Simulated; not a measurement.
# HCl: ab initio molecular dynamics

This session takes HCl and sets out to follow short trajectories in a supercell.

Method: DFT PBEsol, scalar-relativistic, plane waves, PAW.

## 1. The structure to begin with

Symmetry: Imm2, No. 44, orthorhombic system. The conventional cell has a = 4.251 Å, b = 5.748 Å, c = 4.344 Å, α = 90.00°, β = 90.00°, γ = 90.00°. H (site symmetry mm2) is surrounded by 1 Cl at 1.28 Å. Around Cl (site symmetry mm2) lie 1 H at 1.28 Å.

Structure file:

```
H Cl
1.0
    -2.12537    2.87418    2.17190
     2.12537   -2.87418    2.17190
     2.12537    2.87418   -2.17190
H Cl
1 1
Direct
  0.68652 0.68652 0.00000
  0.98148 0.98148 0.00000
```

The structure comes from the Materials Project (structure only).

## 2. Quick check of gap, pressure and forces

input.yaml

```yaml
crystal:
  lattice:
    - [-2.125369, 2.874181, 2.171904]
    - [2.125369, -2.874181, 2.171904]
    - [2.125369, 2.874181, -2.171904]
  atoms:
    - { symbol: H, position: [0.686524, 0.686524, 0.0] }
    - { symbol: Cl, position: [0.981476, 0.981476, 0.0] }
basis:
  ecutwfc: 420
kpoints:
  mp_grid: { grid: [6, 6, 6] }
hamiltonian:
  xc: pbesol
scf:
  occupations: { method: gaussian, width: 0.1 }
output:
  forces: true
  stress: true
  eigenvalues: true
```

Command:

```sh
$ dft run input.yaml --threads 4 --pin off --max-ram 5120MiB --backend cpu --events-out ev --progress --plain --runs-dir out
```

Standard output:

```text
[... 31 lines left out ...]
SCF 1 converged in 6 iterations: F = -1077.304388 eV  dr2 = 7.84e-9
SCF converged after 6 iterations
Free energy (F): -1077.304388 eV
Harris-Foulkes:  -1077.304388 eV  (|F-HF|=1.31e-9)
Internal energy: -1077.304388 eV  (E = F + TS)
E sigma→0 (E₀):  -1077.304388 eV
Fermi energy:    -0.695884 eV
--- Per-component energies (eV) ---
  E_band       = -63.272850
  E_kinetic    = 172.712755
  E_local      = -374.214809  (includes V_loc(G=0)·N_el)
  E_nonlocal   = 30.698521
  E_hartree    = 118.204312
  E_xc         = -113.398356
  E_vxc        = -130.901535  (∫ρ·V_xc dr)
  E_paw        = -642.351417  (= ΣΔE_a)
  E_vpaw       = 2.024274  (= ΣTr[D̂ρ^β])
  E_aug_tail   = -0.001046  (compensation charges beyond the density's cutoff)
  E_ewald      = -269.032780
  E_core_change = 0.078432  (= ΣΔE_core)
  E_smearing   = -0.000000  (= −TS)
  E_closure    = -0.000000  (closes the sum)
  Σ components = -1077.304388   (vs F -1077.304388, Δ=0.00e0)
--- Forces (eV/Å), atoms counted from 1 ---
  atom   1  H     -0.00000000     0.00000000    -0.36393638
  atom   2  Cl    -0.00000000     0.00000000     0.36392044
  max |Σ_I F_I| component: 1.59e-5 eV/Å
--- Stress (GPa, compression-positive) ---
       -0.079682       0.000000       0.000000
        0.000000      -0.354395       0.000000
        0.000000       0.000000       1.614048
  P = ⅓ Tr σ = 0.3933 GPa (3.933 kbar)
--- Band table (eV; the first three rows and the last of 46) ---
  k-point 0: bands = ["-16.9730", "-7.0074", "-3.2670", "-3.2573", "1.8656", "5.4708", "8.4441", "9.3435"]
  k-point 1: bands = ["-16.9434", "-7.0316", "-3.5709", "-3.2859", "2.1976", "5.5797", "8.5519", "8.8385"]
  k-point 2: bands = ["-16.8832", "-7.0790", "-4.0948", "-3.3299", "2.5577", "6.2328", "8.0598", "8.3027"]
  k-point 45: bands = ["-16.7957", "-7.2630", "-4.2226", "-3.6516", "2.3357", "6.0348", "8.6004", "11.2184"]
```

Run time: 0.36 s. Hardware: 4 threads of Intel Xeon 6975P-C (Granite Rapids), shared host; peak memory 0.34 GiB.

No relaxation comes first: the listed cell is the starting point.

## 3. The perfect supercell on the trajectory's mesh

input.yaml

```yaml
crystal:
  lattice:
    - [4.250738, -5.748362, 4.343808]
    - [4.250738, 5.748362, -4.343808]
    - [-4.250738, 5.748362, 4.343808]
  atoms:
    - { symbol: H, position: [0.343262, 0.0, 0.343262] }
    - { symbol: H, position: [0.343262, 0.5, 0.343262] }
    - { symbol: H, position: [0.843262, 0.0, 0.343262] }
    - { symbol: H, position: [0.843262, 0.5, 0.343262] }
    - { symbol: H, position: [0.343262, 0.0, 0.843262] }
    - { symbol: H, position: [0.343262, 0.5, 0.843262] }
    - { symbol: H, position: [0.843262, 0.0, 0.843262] }
    - { symbol: H, position: [0.843262, 0.5, 0.843262] }
    - { symbol: Cl, position: [0.490738, 0.0, 0.490738] }
    - { symbol: Cl, position: [0.490738, 0.5, 0.490738] }
    - { symbol: Cl, position: [0.990738, 0.0, 0.490738] }
    - { symbol: Cl, position: [0.990738, 0.5, 0.490738] }
    - { symbol: Cl, position: [0.490738, 0.0, 0.990738] }
    - { symbol: Cl, position: [0.490738, 0.5, 0.990738] }
    - { symbol: Cl, position: [0.990738, 0.0, 0.990738] }
    - { symbol: Cl, position: [0.990738, 0.5, 0.990738] }
  symmetry: { detect: false }
basis:
  ecutwfc: 420
kpoints:
  mp_grid: { grid: [2, 2, 2], shift: [0.5, 0.5, 0.5] }
hamiltonian:
  xc: pbesol
scf:
  occupations: { method: gaussian, width: 0.1 }
output:
  forces: true
  stress: true
  eigenvalues: true
```

Command:

```sh
$ dft run input.yaml --threads 4 --pin off --max-ram 5120MiB --backend cpu --events-out ev --progress --plain --runs-dir out
```

Standard output, cut to the lines that bear on the results:

```text
Warning: RAYON_NUM_THREADS=4 ignored (pool sized by the plan → 4); use --threads N
[...]
Pseudopotentials: kind: paw
Pseudopotential: H, paw, valence charge 1, recommended cutoff 420 eV (normal), H.paw
Pseudopotential: Cl, paw, valence charge 7, recommended cutoff 420 eV (normal), Cl.paw
Functional definition: PBEsol
[...]
Crystal: 16 atoms, lattice volume = 424.560 Å³
Basis set: ecut = 420 eV, 8243 PW (Γ), exchange–correlation on 120×120×120 points (8 copies of the dense FFT grid, shifted against one another)
Bands: 48, of which v1, the nominal top of the filled ones, is band 32 counted from 1 (31 counted from 0)
Symmetry: 1 space group operations
k-points: 4 of 8 (time reversal used)
[...]
SCF iter   1: F=—  HF=-8618.429743 eV  |F-HF|=—  |Δ(HF+E_count)|=         —  Δρ=2.47e-3  dr2=1.66e-2  ethr=1.77e-3  ⟨swp⟩=7.2  Hψ=888  notcnv=0  defer=1
[...]
SCF iter   6: F=-8618.436015 eV  HF=-8618.436015 eV  |F-HF|=3.60e-9  |Δ(HF+E_count)|=   4.24e-7  Δρ=3.04e-6  dr2=3.52e-8  ethr=1.56e-10  ⟨swp⟩=10.5  Hψ=817  notcnv=0
[...]
SCF converged after 6 iterations
Free energy (F): -8618.436015 eV
[...]
E sigma→0 (E₀):  -8618.436015 eV
Fermi energy:    -0.565793 eV
[...]
--- Forces (eV/Å), atoms counted from 1 ---
  atom   1  H     -0.00000014    -0.00000011    -0.36401630
  atom   2  H     -0.00000015    -0.00000025    -0.36402854
  atom   3  H      0.00000028    -0.00000028    -0.36402839
  atom   4  H     -0.00000022    -0.00000023    -0.36402134
  atom   5  H     -0.00000012    -0.00000021    -0.36402068
  atom   6  H     -0.00000013    -0.00000065    -0.36401982
  atom   7  H     -0.00000012    -0.00000058    -0.36402061
  atom   8  H     -0.00000022    -0.00000017    -0.36402060
[...]
--- Stress (GPa, compression-positive) ---
       -0.080220      -0.000000      -0.000000
       -0.000000      -0.358542       0.000000
       -0.000000       0.000001       1.613907
  P = ⅓ Tr σ = 0.3917 GPa (3.917 kbar)
--- Band table (eV) ---
[...]
```

Wall time 0.98 s (4 threads of Intel Xeon 6975P-C (Granite Rapids), shared host); peak memory 0.75 GiB.

## 4. Molecular dynamics, 1200 K

114 steps of 0.25 fs with no thermostat (constant energy), velocities drawn for 1200 K, at 1.04 times the reference volume.

input.yaml, as its differences from that of step 3:

```diff
@@ -2,5 +2,5 @@
   lattice:
-    - [4.250738, -5.748362, 4.343808]
-    - [4.250738, 5.748362, -4.343808]
-    - [-4.250738, 5.748362, 4.343808]
+    - [4.3066751779, -5.8240070169, 4.4009699236]
+    - [4.3066751779, 5.8240070169, -4.4009699236]
+    - [-4.3066751779, 5.8240070169, 4.4009699236]
   atoms:
@@ -22,3 +22,2 @@
     - { symbol: Cl, position: [0.990738, 0.5, 0.990738] }
-  symmetry: { detect: false }
 basis:
@@ -30,3 +29,5 @@
 scf:
-  occupations: { method: gaussian, width: 0.1 }
+  occupations: { method: fermi_dirac, width: 0.1034 }
+  lower_state_search: "off"
+  convergence: { dr2_threshold: 1.0e-07 }
 output:
@@ -34,2 +35,8 @@
   stress: true
-  eigenvalues: true
+md:
+  timestep: 0.25
+  n_steps: 114
+  ensemble: nve
+  temperature: 1200.0
+  initial_velocities: maxwell_boltzmann
+  seed: 83276
```

Command:

```sh
$ dft run input.yaml --threads 4 --pin off --max-ram 5120MiB --backend cpu --events-out ev --progress --plain --runs-dir out
```

Standard output, cut to the lines that bear on the results:

```text
Warning: md: disabling space-group detection — thermal motion breaks the input geometry's symmetry, so no spatial operation reduces the k-mesh or symmetrises the density; time reversal is kept, so that k and −k are solved as one point where they differ and the mesh holds both, and exact [...]
Warning: output.stress: scf.convergence.dr2_threshold = 1e-7 eV (the SCF's general default) is looser than the 1.6e-9 eV advised for a printed stress (1e-10 eV for each atom of the cell: 16). What an SCF threshold leaves in a stress goes as its square root, and in the free energy as the [...]
Warning: RAYON_NUM_THREADS=4 ignored (pool sized by the plan → 4); use --threads N
[...]
Pseudopotentials: kind: paw
Pseudopotential: H, paw, valence charge 1, recommended cutoff 420 eV (normal), H.paw
Pseudopotential: Cl, paw, valence charge 7, recommended cutoff 420 eV (normal), Cl.paw
Functional definition: PBEsol
[...]
Crystal: 16 atoms, lattice volume = 441.542 Å³
Basis set: ecut = 420 eV, 8627 PW (Γ), exchange–correlation on 120×120×120 points (8 copies of the dense FFT grid, shifted against one another)
[...]
k-points: 4 of 8 (time reversal used)
[...]
SCF iter   1: F=—  HF=-8618.434391 eV  |F-HF|=—  |Δ(HF+E_count)|=         —  Δρ=2.44e-3  dr2=1.75e-2  ethr=1.77e-3  ⟨swp⟩=7.0  Hψ=884  notcnv=0
[...]
md step     0: t =     0.00 fs  T =  1200.0 K  F+E_penalty+E_count = -8618.44035445 eV  E_kin = 2.326680 eV  conserved = -8616.11367447 eV  P_inst = 0.3148 GPa  (6 SCF iters)
[...]
md step     9: t =     2.25 fs  T =   971.1 K  F+E_penalty+E_count = -8617.99470640 eV  E_kin = 1.882770 eV  conserved = -8616.11193664 eV  P_inst = -0.6896 GPa  (2 SCF iters)
[...]
md step    18: t =     4.50 fs  T =  1010.7 K  F+E_penalty+E_count = -8618.07205317 eV  E_kin = 1.959723 eV  conserved = -8616.11233055 eV  P_inst = -0.8161 GPa  (2 SCF iters)
[...]
md step    27: t =     6.75 fs  T =  1183.3 K  F+E_penalty+E_count = -8618.40765028 eV  E_kin = 2.294267 eV  conserved = -8616.11338297 eV  P_inst = 0.1830 GPa  (3 SCF iters)
[...]
md step    36: t =     9.00 fs  T =  1026.4 K  F+E_penalty+E_count = -8618.10157028 eV  E_kin = 1.990003 eV  conserved = -8616.11156697 eV  P_inst = 1.3967 GPa  (2 SCF iters)
md step    37: t =     9.25 fs  T =  1024.4 K  F+E_penalty+E_count = -8618.09778297 eV  E_kin = 1.986300 eV  conserved = -8616.11148324 eV  P_inst = 1.4262 GPa  (3 SCF iters)
md step    38: t =     9.50 fs  T =  1031.3 K  F+E_penalty+E_count = -8618.11107243 eV  E_kin = 1.999559 eV  conserved = -8616.11151369 eV  P_inst = 1.4246 GPa  (2 SCF iters)
```

## 5. More of the same log: dynamics (nve) at 1200 K, volume x 1.04

The log, continued, cut to the lines that bear on the results:

```text
md step    39: t =     9.75 fs  T =  1046.6 K  F+E_penalty+E_count = -8618.14094277 eV  E_kin = 2.029283 eV  conserved = -8616.11166010 eV  P_inst = 1.3922 GPa  (2 SCF iters)
[...]
md step    58: t =    14.50 fs  T =  1002.0 K  F+E_penalty+E_count = -8618.05458689 eV  E_kin = 1.942770 eV  conserved = -8616.11181722 eV  P_inst = -0.8490 GPa  (2 SCF iters)
[...]
md step    77: t =    19.25 fs  T =  1207.5 K  F+E_penalty+E_count = -8618.45424431 eV  E_kin = 2.341165 eV  conserved = -8616.11307894 eV  P_inst = 0.2935 GPa  (3 SCF iters)
[...]
md step    96: t =    24.00 fs  T =  1269.5 K  F+E_penalty+E_count = -8618.57492475 eV  E_kin = 2.461428 eV  conserved = -8616.11349665 eV  P_inst = 0.2884 GPa  (3 SCF iters)
[...]
Free energy (F): -8618.202676 eV
[...]
E sigma→0 (E₀):  -8618.202676 eV
Fermi energy:    -0.637549 eV
[...]
--- Forces (eV/Å), atoms counted from 1 ---
  atom   1  H      0.73868713    -0.64519188     0.37668613
  atom   2  H     -0.02426946     0.12654056     0.48752008
  atom   3  H      0.22770003     0.20333550    -0.08487875
  atom   4  H     -0.58320991     1.10172785     0.48043935
  atom   5  H     -0.06763297     0.50345399     0.60549413
  atom   6  H     -1.71327408    -2.11993655    -0.37189354
  atom   7  H      0.84995249     1.12983296     1.19585424
  atom   8  H     -0.12842862    -0.26927987    -0.54468757
[...]
--- Stress (GPa, compression-positive) ---
       -1.238685      -0.527604      -0.377796
       -0.527604      -2.269849      -0.896498
       -0.377796      -0.896498      -1.099174
  P = ⅓ Tr σ = -1.5359 GPa (-15.359 kbar)
--- MD trajectory: 114 steps, t = 0.0 → 28.5 fs ---
  final state: T = 1078.1 K   F+E_penalty+E_count = -8618.20267622 eV   E_kin = 2.090273 eV
  conserved energy: peak-to-peak 2.191e-3 eV (1.370e-4 eV/atom) over 28.5 fs
```

Run time: 70 s. Hardware: 4 threads of Intel Xeon 6975P-C (Granite Rapids), shared host; peak memory 0.8 GiB.

[end of part 1 of 2]
